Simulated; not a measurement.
# MgAl2C2: candidate structures, part 3 of 4

Aim: relax 2 candidate structures of MgAl2C2 by the same steps and rank them by energy.

DFT PBE, scalar-relativistic, plane waves, PAW. The steps go on from the part before.

### 7 A loose first relaxation (candidate B)

File input.yaml:

```yaml
crystal:
  lattice:
    - [0.0, 4.3443264512, 4.9865721149]
    - [2.7420034484, 0.0, 4.9865721149]
    - [2.7420034484, 4.3443264512, 0.0]
  atoms:
    - { symbol: Mg, position: [0.75, 0.75, 0.75] }
    - { symbol: Mg, position: [0.5, 0.5, 0.5] }
    - { symbol: Al, position: [0.0745, 0.4255, 0.0745] }
    - { symbol: Al, position: [0.4255, 0.0745, 0.4255] }
    - { symbol: Al, position: [0.1755, 0.8245, 0.1755] }
    - { symbol: Al, position: [0.8245, 0.1755, 0.8245] }
    - { symbol: C, position: [0.1207, 0.1207, 0.3793] }
    - { symbol: C, position: [0.3793, 0.3793, 0.1207] }
    - { symbol: C, position: [0.1293, 0.1293, 0.8707] }
    - { symbol: C, position: [0.8707, 0.8707, 0.1293] }
basis:
  ecutwfc: 420
kpoints:
  mp_grid: { grid: [4, 4, 4] }
hamiltonian:
  xc: pbe
scf:
  occupations: { method: gaussian, width: 0.1 }
  lower_state_search: "off"
output:
  forces: true
  stress: true
  eigenvalues: true
relax:
  adjacent_minimum: "off"
  f_tol: 0.04
  max_steps: 70
  cell: { stress_tol: 0.4 }
```

Run with:

```console
> dft run input.yaml --threads 1 --pin off --max-ram 2560MiB --backend cpu --events-out ev --progress --plain --runs-dir out
```

Output:

```text
Warning: RAYON_NUM_THREADS=1 ignored (pool sized by the plan → 1); use --threads N
Engine: dft, aarch64-unknown-linux-gnu
Pseudopotentials: kind: paw
Pseudopotential: Mg, paw, valence charge 10, recommended cutoff 420 eV (normal), Mg.paw
Pseudopotential: Al, paw, valence charge 3, recommended cutoff 420 eV (normal), Al.paw
Pseudopotential: C, paw, valence charge 4, recommended cutoff 420 eV (normal), C.paw
Functional definition: PBE
  parameter kappa = 0.804
  parameter beta = 0.06672455060314922
  exchange = pbe_x(kappa = kappa, mu = beta*pi^2/3)
  correlation = pbe_c(beta = beta)
Crystal: 10 atoms, lattice volume = 118.802 Å³
Basis set: ecut = 420 eV, 2339 PW (Γ), exchange–correlation on 90×80×72 points (8 copies of the dense FFT grid, shifted against one another)
Bands: 34, of which v1, the nominal top of the filled ones, is band 24 counted from 1 (23 counted from 0)
Symmetry: 8 space group operations
Space group: Fddd (ITA 70), of the structure as read, at distance tolerance 4.9e-5 Å
k-points: 18 of 64
Non-local potential: Mg, projectors of the file, l = 0: 3, l = 1: 2, l = 2: 1
Non-local potential: Al, projectors of the file, l = 0: 2, l = 1: 2, l = 2: 1
Non-local potential: C, projectors of the file, l = 0: 2, l = 1: 2, l = 2: 1
PAW form: soft (Blöchl's): semilocal exchange-correlation on the pseudo side does not see the compensation charge
PAW one-centre angular grid: Mg, 110 points (default); XC on 64 Gauss nodes
PAW one-centre angular grid: Al, 110 points (default); XC on 64 Gauss nodes
PAW one-centre angular grid: C, 110 points (default); XC on 64 Gauss nodes
Initial density: superposition of atomic densities (neutral atoms: chi_scale 0, normalization atom), corrected by the library's trained network
Initial wavefunctions: pseudopotential atomic-orbital guess
Functional: x = pbe(κ = 0.804, μ = 0.2195149727645171), c = pbe(β = 0.06672455060314922)
SCF iter   1: F=—  HF=-6993.884919 eV  |F-HF|=—  |Δ(HF+E_count)|=         —  Δρ=8.89e-3  dr2=1.14e-1  ethr=1.77e-3  ⟨swp⟩=7.5  Hψ=3111  notcnv=0  defer=7
preconditioner: auto → Kerker (q_TF=auto, 2.346 Å⁻¹)  [metal: Δε(μ)=0.027 eV  Ē_g=8.978 eV  σ=0.100 eV  W_gap=0.15  n_scr=26 (ndim 8)  ℏωp=19.3 eV  f_vac=0.000  D(μ)=8.01/eV (n_scr^D=82)]
SCF iter   2: F=—  HF=-6993.870852 eV  |F-HF|=—  |Δ(HF+E_count)|=   1.41e-2  Δρ=3.35e-3  dr2=1.64e-2  ethr=2.37e-4  ⟨swp⟩=1.0  Hψ=756  notcnv=0  defer=9
SCF iter   3: F=—  HF=-6993.868420 eV  |F-HF|=—  |Δ(HF+E_count)|=   2.43e-3  Δρ=7.29e-4  dr2=6.79e-4  ethr=3.42e-5  ⟨swp⟩=1.0  Hψ=551  notcnv=0  defer=9
SCF iter   4: F=—  HF=-6993.868388 eV  |F-HF|=—  |Δ(HF+E_count)|=   3.24e-5  Δρ=2.01e-4  dr2=5.17e-5  ethr=1.42e-6  ⟨swp⟩=2.7  Hψ=966  notcnv=0  defer=9
SCF iter   5: F=—  HF=-6993.868415 eV  |F-HF|=—  |Δ(HF+E_count)|=   2.68e-5  Δρ=5.65e-5  dr2=4.98e-6  ethr=1.08e-7  ⟨swp⟩=2.1  Hψ=725  notcnv=0  defer=9
SCF iter   6: F=—  HF=-6993.868414 eV  |F-HF|=—  |Δ(HF+E_count)|=   7.75e-7  Δρ=1.70e-5  dr2=3.80e-7  ethr=1.04e-8  ⟨swp⟩=1.4  Hψ=615  notcnv=0  defer=9
SCF iter   7: F=-6993.868414 eV  HF=-6993.868414 eV  |F-HF|=1.89e-8  |Δ(HF+E_count)|=   7.44e-8  Δρ=4.26e-6  dr2=3.10e-8  ethr=2.08e-10  ⟨swp⟩=9.2  Hψ=2626  notcnv=0
SCF 1 converged in 7 iterations: F = -6993.868414 eV  dr2 = 3.10e-8
relax step   1: F+E_penalty+E_count = -6993.86841371 eV  Δ(F+E_penalty+E_count) = +0.000e0 eV  max|allowed force component| = 1.787e0 eV/Å  Δτ_max = 0.0000 Å  P = +17.883 GPa  Ω = 118.802 Å³  (7 SCF iters, dr2 threshold 1.00e-7 eV, accepted)
Crystal: 10 atoms, lattice volume = 130.964 Å³
Basis set: ecut = 420 eV, 2563 PW (Γ), exchange–correlation on 90×80×72 points (8 copies of the dense FFT grid, shifted against one another)
Initial density: handed on by an earlier stage of this run
Initial wavefunctions: those handed on with the density
iter 1 solved again at ethr=4.11e-4 eV; its pass at ethr=3.10e-3 eV (dr2=1.97e-1 eV) is discarded
SCF iter   1: F=—  HF=-6996.297080 eV  |F-HF|=—  |Δ(HF+E_count)|=         —  Δρ=1.34e-2  dr2=1.99e-1  ethr=4.11e-4  ⟨swp⟩=1.4  Hψ=3558  notcnv=0
preconditioner: auto → Kerker (q_TF=auto, 2.308 Å⁻¹)  [metal: Δε(μ)=0.045 eV  Ē_g=8.646 eV  σ=0.100 eV  W_gap=0.25  n_scr=26 (ndim 8)  ℏωp=18.4 eV  f_vac=0.000  D(μ)=3.13/eV (n_scr^D=16)]
SCF iter   2: F=—  HF=-6996.269573 eV  |F-HF|=—  |Δ(HF+E_count)|=   2.75e-2  Δρ=7.88e-3  dr2=7.08e-2  ethr=4.11e-4  ⟨swp⟩=1.0  Hψ=612  notcnv=0
SCF iter   3: F=—  HF=-6996.255944 eV  |F-HF|=—  |Δ(HF+E_count)|=   1.36e-2  Δρ=1.47e-3  dr2=3.19e-3  ethr=1.48e-4  ⟨swp⟩=2.1  Hψ=896  notcnv=0
SCF iter   4: F=—  HF=-6996.255356 eV  |F-HF|=—  |Δ(HF+E_count)|=   5.87e-4  Δρ=4.54e-4  dr2=3.54e-4  ethr=6.65e-6  ⟨swp⟩=2.6  Hψ=886  notcnv=0
SCF iter   5: F=—  HF=-6996.255360 eV  |F-HF|=—  |Δ(HF+E_count)|=   3.79e-6  Δρ=9.46e-5  dr2=1.46e-5  ethr=7.38e-7  ⟨swp⟩=1.0  Hψ=612  notcnv=0
SCF iter   6: F=—  HF=-6996.255358 eV  |F-HF|=—  |Δ(HF+E_count)|=   1.69e-6  Δρ=3.11e-5  dr2=1.08e-6  ethr=3.03e-8  ⟨swp⟩=2.4  Hψ=1012  notcnv=0
SCF iter   7: F=-6996.255358 eV  HF=-6996.255358 eV  |F-HF|=1.43e-8  |Δ(HF+E_count)|=   5.51e-7  Δρ=6.66e-6  dr2=6.11e-8  ethr=2.08e-9  ⟨swp⟩=6.1  Hψ=2413  notcnv=0
SCF 2 converged in 7 iterations: F = -6996.255358 eV  dr2 = 6.11e-8
relax step   2: F+E_penalty+E_count = -6996.25535782 eV  Δ(F+E_penalty+E_count) = -2.387e0 eV  max|allowed force component| = 9.587e-1 eV/Å  Δτ_max = 0.1650 Å  P = +3.011 GPa  Ω = 130.964 Å³  energy of the carried Pulay correction = -1.499e-2 eV  (7 SCF iters, dr2 threshold 1.00e-6 eV, accepted)
Crystal: 10 atoms, lattice volume = 139.128 Å³
Basis set: ecut = 420 eV, 2727 PW (Γ), exchange–correlation on 90×80×72 points (8 copies of the dense FFT grid, shifted against one another)
iter 1 solved again at ethr=8.20e-4 eV; its pass at ethr=3.10e-3 eV (dr2=3.94e-1 eV) is discarded
SCF iter   1: F=—  HF=-6997.313524 eV  |F-HF|=—  |Δ(HF+E_count)|=         —  Δρ=1.64e-2  dr2=3.94e-1  ethr=8.20e-4  ⟨swp⟩=1.5  Hψ=3651  notcnv=0
preconditioner: auto → Kerker (q_TF=auto, 2.285 Å⁻¹)  [metal: Δε(μ)=0.029 eV  Ē_g=8.506 eV  σ=0.100 eV  W_gap=0.16  n_scr=26 (ndim 8)  ℏωp=17.8 eV  f_vac=0.000  D(μ)=3.88/eV (n_scr^D=26)]
SCF iter   2: F=—  HF=-6997.263320 eV  |F-HF|=—  |Δ(HF+E_count)|=   5.02e-2  Δρ=1.00e-2  dr2=1.59e-1  ethr=8.20e-4  ⟨swp⟩=1.7  Hψ=634  notcnv=0
SCF iter   3: F=—  HF=-6997.231549 eV  |F-HF|=—  |Δ(HF+E_count)|=   3.18e-2  Δρ=1.28e-3  dr2=2.32e-3  ethr=3.30e-4  ⟨swp⟩=2.1  Hψ=1000  notcnv=0
SCF iter   4: F=—  HF=-6997.231459 eV  |F-HF|=—  |Δ(HF+E_count)|=   8.96e-5  Δρ=2.98e-4  dr2=2.06e-4  ethr=4.82e-6  ⟨swp⟩=2.7  Hψ=1007  notcnv=0
SCF iter   5: F=—  HF=-6997.231457 eV  |F-HF|=—  |Δ(HF+E_count)|=   2.62e-6  Δρ=8.99e-5  dr2=2.36e-5  ethr=4.29e-7  ⟨swp⟩=2.9  Hψ=1023  notcnv=0
SCF iter   6: F=—  HF=-6997.231450 eV  |F-HF|=—  |Δ(HF+E_count)|=   6.77e-6  Δρ=2.44e-5  dr2=1.33e-6  ethr=4.92e-8  ⟨swp⟩=2.7  Hψ=1096  notcnv=0
SCF iter   7: F=-6997.231450 eV  HF=-6997.231450 eV  |F-HF|=2.80e-8  |Δ(HF+E_count)|=   3.64e-7  Δρ=6.43e-6  dr2=8.65e-8  ethr=2.08e-9  ⟨swp⟩=5.9  Hψ=2405  notcnv=0
SCF 3 converged in 7 iterations: F = -6997.231450 eV  dr2 = 8.65e-8
relax step   3: F+E_penalty+E_count = -6997.23144952 eV  Δ(F+E_penalty+E_count) = -9.761e-1 eV  max|allowed force component| = 8.415e-1 eV/Å  Δτ_max = 0.1687 Å  P = -4.957 GPa  Ω = 139.128 Å³  energy of the carried Pulay correction = -2.426e-2 eV  (7 SCF iters, dr2 threshold 1.00e-6 eV, accepted)
[... from here on, the SCF cycles and remarks between the steps are left out ...]
relax step   4: F+E_penalty+E_count = -6997.84311076 eV  Δ(F+E_penalty+E_count) = -6.117e-1 eV  max|allowed force component| = 6.180e-1 eV/Å  Δτ_max = 0.1034 Å  P = -4.591 GPa  Ω = 136.349 Å³  energy of the carried Pulay correction = -2.117e-2 eV  (6 SCF iters, dr2 threshold 1.00e-6 eV, accepted)
relax step   5: F+E_penalty+E_count = -6998.54461531 eV  Δ(F+E_penalty+E_count) = -7.015e-1 eV  max|allowed force component| = 6.367e-1 eV/Å  Δτ_max = 0.0742 Å  P = -1.755 GPa  Ω = 131.161 Å³  energy of the carried Pulay correction = -1.522e-2 eV  (6 SCF iters, dr2 threshold 1.00e-6 eV, accepted)
relax step   6: F+E_penalty+E_count = -6999.45319916 eV  Δ(F+E_penalty+E_count) = -9.086e-1 eV  max|allowed force component| = 7.234e-1 eV/Å  Δτ_max = 0.1054 Å  P = -0.738 GPa  Ω = 126.996 Å³  energy of the carried Pulay correction = -1.026e-2 eV  (6 SCF iters, dr2 threshold 1.00e-6 eV, accepted)
relax step   7: F+E_penalty+E_count = -7000.34258911 eV  Δ(F+E_penalty+E_count) = -8.894e-1 eV  max|allowed force component| = 8.401e-1 eV/Å  Δτ_max = 0.0972 Å  P = +0.599 GPa  Ω = 122.798 Å³  energy of the carried Pulay correction = -5.090e-3 eV  (6 SCF iters, dr2 threshold 1.00e-6 eV, accepted)
relax step   8: F+E_penalty+E_count = -7000.93192124 eV  Δ(F+E_penalty+E_count) = -5.893e-1 eV  max|allowed force component| = 4.592e-1 eV/Å  Δτ_max = 0.1032 Å  P = +2.556 GPa  Ω = 118.863 Å³  energy of the carried Pulay correction = -7.981e-5 eV  (6 SCF iters, dr2 threshold 1.00e-6 eV, accepted)
relax step   9: F+E_penalty+E_count = -7001.00586555 eV  Δ(F+E_penalty+E_count) = -7.394e-2 eV  max|allowed force component| = 1.640e-1 eV/Å  Δτ_max = 0.0564 Å  P = -0.883 GPa  Ω = 119.885 Å³  energy of the carried Pulay correction = -1.397e-3 eV  (6 SCF iters, dr2 threshold 1.00e-6 eV, accepted)
relax step  10: F+E_penalty+E_count = -7001.02471601 eV  Δ(F+E_penalty+E_count) = -1.885e-2 eV  max|allowed force component| = 6.021e-2 eV/Å  Δτ_max = 0.0196 Å  P = +0.156 GPa  Ω = 119.631 Å³  energy of the carried Pulay correction = -1.071e-3 eV  (5 SCF iters, dr2 threshold 1.00e-6 eV, accepted)
relax step  11: F+E_penalty+E_count = -7001.02567634 eV  Δ(F+E_penalty+E_count) = -9.603e-4 eV  max|allowed force component| = 8.151e-3 eV/Å  Δτ_max = 0.0061 Å  P = -0.015 GPa  Ω = 119.640 Å³  energy of the carried Pulay correction = -1.082e-3 eV  (4 SCF iters, dr2 threshold 4.22e-7 eV, accepted)
relax step  12: F+E_penalty+E_count = -7001.26102695 eV  Δ(F+E_penalty+E_count) = -2.354e-1 eV  max|allowed force component| = 3.972e-2 eV/Å  Δτ_max = 0.0000 Å  P = +1.549 GPa  Ω = 119.640 Å³  stress off target by 4.03e0 GPa  SCF on the basis re-selected at this cell (its energy is not comparable with the rows above)  (6 SCF iters)
relax step  13: F+E_penalty+E_count = -7001.26387300 eV  Δ(F+E_penalty+E_count) = -2.846e-3 eV  max|allowed force component| = 2.333e-1 eV/Å  Δτ_max = 0.0082 Å  P = -0.917 GPa  Ω = 121.871 Å³  energy of the carried Pulay correction = -3.139e-3 eV  (5 SCF iters, dr2 threshold 1.00e-6 eV, accepted)
relax step  14: F+E_penalty+E_count = -7001.27969225 eV  Δ(F+E_penalty+E_count) = -1.582e-2 eV  max|allowed force component| = 1.901e-2 eV/Å  Δτ_max = 0.0123 Å  P = +0.100 GPa  Ω = 120.687 Å³  energy of the carried Pulay correction = -1.464e-3 eV  (5 SCF iters, dr2 threshold 1.00e-6 eV, accepted)
iter 1 solved again at ethr=1.09e-7 eV; its pass at ethr=3.10e-3 eV (dr2=5.21e-5 eV) is discarded
SCF iter   1: F=—  HF=-7001.281501 eV  |F-HF|=—  |Δ(HF+E_count)|=         —  Δρ=6.12e-5  dr2=6.01e-7  ethr=1.09e-7  ⟨swp⟩=3.1  Hψ=4413  notcnv=0
preconditioner: auto → Resta (q_TF=auto, 2.340 Å⁻¹)  ε∞=4.7  [insulator: Δε(μ)=0.545 eV  Ē_g=9.913 eV  σ=0.100 eV  W_gap=1.00  n_scr=22 (ndim 8)  ℏωp=19.1 eV  f_vac=0.000  D(μ)=0.00/eV (n_scr^D=0)  ε∞_Penn≈4.7]
SCF iter   2: F=—  HF=-7001.281494 eV  |F-HF|=—  |Δ(HF+E_count)|=   6.83e-6  Δρ=3.18e-5  dr2=1.36e-7  ethr=1.25e-9  ⟨swp⟩=2.0  Hψ=895  notcnv=0
SCF iter   3: F=-7001.281496 eV  HF=-7001.281496 eV  |F-HF|=2.21e-8  |Δ(HF+E_count)|=   1.74e-6  Δρ=4.43e-6  dr2=5.66e-9  ethr=1.33e-11  ⟨swp⟩=4.9  Hψ=2875  notcnv=0
SCF 15 converged in 3 iterations: F = -7001.281496 eV  dr2 = 5.66e-9
relax step  15: F+E_penalty+E_count = -7001.28149557 eV  Δ(F+E_penalty+E_count) = -1.803e-3 eV  max|allowed force component| = 1.938e-2 eV/Å  Δτ_max = 0.0000 Å  P = +0.105 GPa  Ω = 120.687 Å³  stress off target by 2.26e-1 GPa  SCF on the basis re-selected at this cell (its energy is not comparable with the rows above)  (3 SCF iters)
basis re-selected at this cell: Δ(F+E_penalty+E_count) = -1.803e-3 eV, ΔP = +0.006 GPa vs the last step (what re-selecting the basis moved, of the pressure what is left beyond the Pulay correction that the steps carried, after the strain that the cell walked since its last selection, with what the two solves' SCF thresholds leave and, on support functions, any second-order correction that the steps lacked; it is no measure of the basis error at this ecutwfc). This SCF's stress stands 2.26e-1 GPa from its target on what of the cell is left free (relax.cell.stress_tol is 4.00e-1 GPa) and its largest allowed force component is 1.94e-2 eV/Å (relax.f_tol is 4.00e-2 eV/Å): within both
SCF converged after 3 iterations
Free energy (F): -7001.281496 eV
Harris-Foulkes:  -7001.281496 eV  (|F-HF|=2.21e-8)
Internal energy: -7001.281495 eV  (E = F + TS)
E sigma→0 (E₀):  -7001.281495 eV
Entropy (-TS):   -0.000001 eV (-0.000 meV/atom)
Fermi energy:    8.461850 eV
--- Per-component energies (eV) ---
  E_band       = -578.294577
  E_kinetic    = 609.511027
  E_local      = -3662.326392  (includes V_loc(G=0)·N_el)
  E_nonlocal   = 336.611976
  E_hartree    = 1335.252393
  E_xc         = -415.042713
  E_vxc        = -436.672841  (∫ρ·V_xc dr)
  E_paw        = -2850.506610  (= ΣΔE_a)
  E_vpaw       = -95.922430  (= ΣTr[D̂ρ^β])
  E_aug_tail   = 0.000025  (compensation charges beyond the density's cutoff)
  E_ewald      = -2354.781200
  E_smearing   = -0.000001  (= −TS)
  E_closure    = 0.000000  (closes the sum)
  Σ components = -7001.281496   (vs F -7001.281496, Δ=0.00e0)
--- Forces (eV/Å), atoms counted from 1 ---
  atom   1  Mg     0.00000000     0.00000000     0.00000000
  atom   2  Mg    -0.00000000     0.00000000     0.00000000
  atom   3  Al     0.00000000    -0.01937928     0.00000000
  atom   4  Al     0.00000000     0.01937928     0.00000000
  atom   5  Al     0.00000000     0.01937928     0.00000000
  atom   6  Al     0.00000000    -0.01937928     0.00000000
  atom   7  C     -0.00000000     0.00000000    -0.01240398
  atom   8  C      0.00000000     0.00000000     0.01240398
  atom   9  C     -0.00000000     0.00000000     0.01240398
  atom  10  C      0.00000000     0.00000000    -0.01240398
  max |Σ_I F_I| component: 1.04e-17 eV/Å
--- Stress (GPa, compression-positive) ---
       -0.076127       0.000000       0.000000
        0.000000       0.225833       0.000000
        0.000000       0.000000       0.166145
  P = ⅓ Tr σ = 0.1053 GPa (1.053 kbar)
--- Band table (eV; the first three rows and the last of 18) ---
  k-point 0: bands = ["-67.3710", "-67.3704", "-34.1870", "-34.1840", "-34.1485", "-34.1433", "-34.0506", "-34.0467", "-4.9526", "-1.8056", "-1.4639", "-1.2834", "1.9505", "3.1546", "3.2009", "3.3357", "3.8151", "4.4776", "4.7704", "4.7854", "6.3948", "7.6293", "7.6300", "8.1897", "8.7340", "10.4618", "11.2161", "12.6101", "13.4680", "15.1203", "15.5250", "15.6171", "15.6899", "15.8418"]
  k-point 1: bands = ["-67.3710", "-67.3704", "-34.1867", "-34.1843", "-34.1480", "-34.1438", "-34.0502", "-34.0471", "-4.6262", "-2.2285", "-1.7883", "-1.4523", "2.2194", "2.6114", "2.9506", "3.8658", "4.2708", "4.6237", "5.3972", "5.9133", "6.1324", "6.3780", "7.3067", "7.8519", "9.9871", "11.2283", "11.8910", "12.4842", "12.7261", "14.1361", "14.4595", "14.9766", "15.2139", "15.3240"]
  k-point 2: bands = ["-67.3709", "-67.3705", "-34.1863", "-34.1848", "-34.1472", "-34.1446", "-34.0496", "-34.0476", "-4.0090", "-3.1031", "-1.9452", "-1.5804", "2.1760", "2.5392", "3.9654", "4.0092", "4.3046", "4.3606", "5.3275", "5.5758", "6.6760", "7.0437", "7.0576", "7.4480", "11.4634", "11.5637", "12.2208", "12.2521", "12.5352", "13.4320", "13.6371", "14.2243", "14.5086", "14.8444"]
  k-point 17: bands = ["-67.3707", "-67.3707", "-34.1857", "-34.1857", "-34.1457", "-34.1457", "-34.0487", "-34.0487", "-3.4481", "-3.4481", "-1.8261", "-1.8261", "1.3929", "1.3929", "3.8513", "3.8513", "5.3807", "5.3807", "6.4122", "6.4122", "6.4181", "6.4181", "7.7929", "7.7929", "10.6931", "10.6931", "11.8844", "11.8844", "12.6928", "12.6928", "14.8311", "14.8311", "14.9900", "14.9900"]
--- Relaxed structure (13 steps of the walk, 13 accepted, 2 SCFs on fresh bases) ---
  F+E_penalty+E_count = -7001.28149557 eV   max|allowed force component| = 1.938e-2 eV/Å   (the final SCF, on the basis selected at the relaxed cell)
  cell:  # Å, volume = 120.6865 Å³
    - [0.0, 4.390876688458905, 3.8975549971607912]
    - [3.5260246019258226, 0.0, 3.8975549971607912]
    - [3.5260246019258226, 4.390876688458905, 0.0]
  atoms:
    - { symbol: Mg, position: [0.7499999999999999, 0.7500000000000001, 0.75] }
    - { symbol: Mg, position: [0.5, 0.5, 0.5] }
    - { symbol: Al, position: [0.10415739482196612, 0.3958426051780339, 0.10415739482196612] }
    - { symbol: Al, position: [0.39584260517803393, 0.10415739482196607, 0.39584260517803393] }
    - { symbol: Al, position: [0.14584260517803382, 0.8541573948219662, 0.14584260517803382] }
    - { symbol: Al, position: [0.8541573948219663, 0.1458426051780337, 0.8541573948219663] }
    - { symbol: C, position: [0.038630161593956484, 0.038630161593956595, 0.46136983840604345] }
    - { symbol: C, position: [0.4613698384060435, 0.4613698384060436, 0.038630161593956436] }
    - { symbol: C, position: [0.21136983840604337, 0.2113698384060436, 0.7886301615939565] }
    - { symbol: C, position: [0.7886301615939563, 0.7886301615939565, 0.21136983840604362] }
```

Wall time 62 s (1 thread of Arm Neoverse V2, shared host); peak memory 0.4 GiB.

The steps of the relaxation:

| step | E - E(step 1) (eV/cell) | largest force component (eV/Å) | pressure (GPa) | volume (Å³) |
| --- | --- | --- | --- | --- |
| 1 | 0.0000 | 1.7866 | 17.88 | 118.80 |
| 2 | -2.3869 | 0.9587 | 3.01 | 130.96 |
| 3 | -3.3630 | 0.8415 | -4.96 | 139.13 |
| 4 | -3.9747 | 0.6180 | -4.59 | 136.35 |
| 5 | -4.6762 | 0.6367 | -1.75 | 131.16 |
| 6 | -5.5848 | 0.7234 | -0.74 | 127.00 |
| 7 | -6.4742 | 0.8401 | 0.60 | 122.80 |
| 8 | -7.0635 | 0.4592 | 2.56 | 118.86 |
| 9 | -7.1375 | 0.1640 | -0.88 | 119.88 |
| 10 | -7.1563 | 0.0602 | 0.16 | 119.63 |
| 11 | -7.1573 | 0.0082 | -0.02 | 119.64 |
| 12 | -7.3926 | 0.0397 | 1.55 | 119.64 |
| 13 | -7.3955 | 0.2333 | -0.92 | 121.87 |
| 14 | -7.4113 | 0.0190 | 0.10 | 120.69 |
| 15 | -7.4131 | 0.0194 | 0.11 | 120.69 |

Step 1 is the start. Steps 12, 15 each repeat the geometry before them on a plane-wave basis chosen anew, so the energy can jump there without any move.

Lengths and angles in the start's conventional setting:

|  | before | after | change |
| --- | --- | --- | --- |
| a (Å) | 5.484 | 7.052 | +28.6 % |
| b (Å) | 8.689 | 8.782 | +1.1 % |
| c (Å) | 9.973 | 7.795 | -21.8 % |
| volume (Å³/atom) | 11.88 | 12.07 | +1.6 % |
| shortest distance (Å) | 1.936 | 2.009 | +3.8 % |
| space group (0.01 Å) | Fddd | Fddd | same |

The run keeps the 8 symmetry operations of the start, so it could not have lowered the symmetry.

[end of part 3 of 4]
